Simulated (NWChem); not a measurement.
# CsBr (SMILES [Br][Cs]): HF/LANL2DZ (core potential)

We compute a structure relaxation of CsBr. 

The results are computed with NWChem 7.3.0.

1 further run of the same task is left out (set aside as unsound or not needed).

### 1 The molecule

The species is CsBr (2 atoms), meant as a singlet with charge 0. As SMILES, `[Br][Cs]`. The bond length is the measured one. The run starts from this shape.

Bond lengths: Br1–Cs2 3.072 Å.

### 2 A geometry optimisation at HF/LANL2DZ (core potential)

struct.nw reads:

```
start struct
memory 2200 mb
geometry units atomic
Br     0.00000000     0.00000000     0.00000000
Cs     0.00000000     0.00000000     5.80571298
end
basis spherical bse
* library LANL2DZ
end
ecp bse
Br library LANL2DZ
Cs library LANL2DZ
end
scf
thresh 1e-08
maxiter 80
print low
end
driver
tight
maxiter 40
end
task scf optimize
```

Command:

```sh
$ nwchem struct.nw > struct.out
```

What values should one expect? Wanted: total energy at the end; bond length.

**Answer.** As computed:

Level: HF/LANL2DZ (core potential).

```
               quantity         value
total energy at the end  -32.62098 Eh
            bond length       3.409 Å
```

At the final geometry: Bond lengths: Br1–Cs2 3.409 Å. The optimisation took 6 steps and changed the energy by -0.244 eV. Experiment gives 3.072 Å for the bond length (Huber and Herzberg, Constants of Diatomic Molecules), so the computed value is 0.337 Å (11 %) too high.

**Sources of the measured values.**

Huber and Herzberg, Constants of Diatomic Molecules quotes, for the gas: bond length 3.07225 Å.

The NWChem run behind this (2 atoms in its input) took 1.6 s of wall time on one thread of AMD EPYC 9R45 (Zen 5). The host was shared with other jobs.
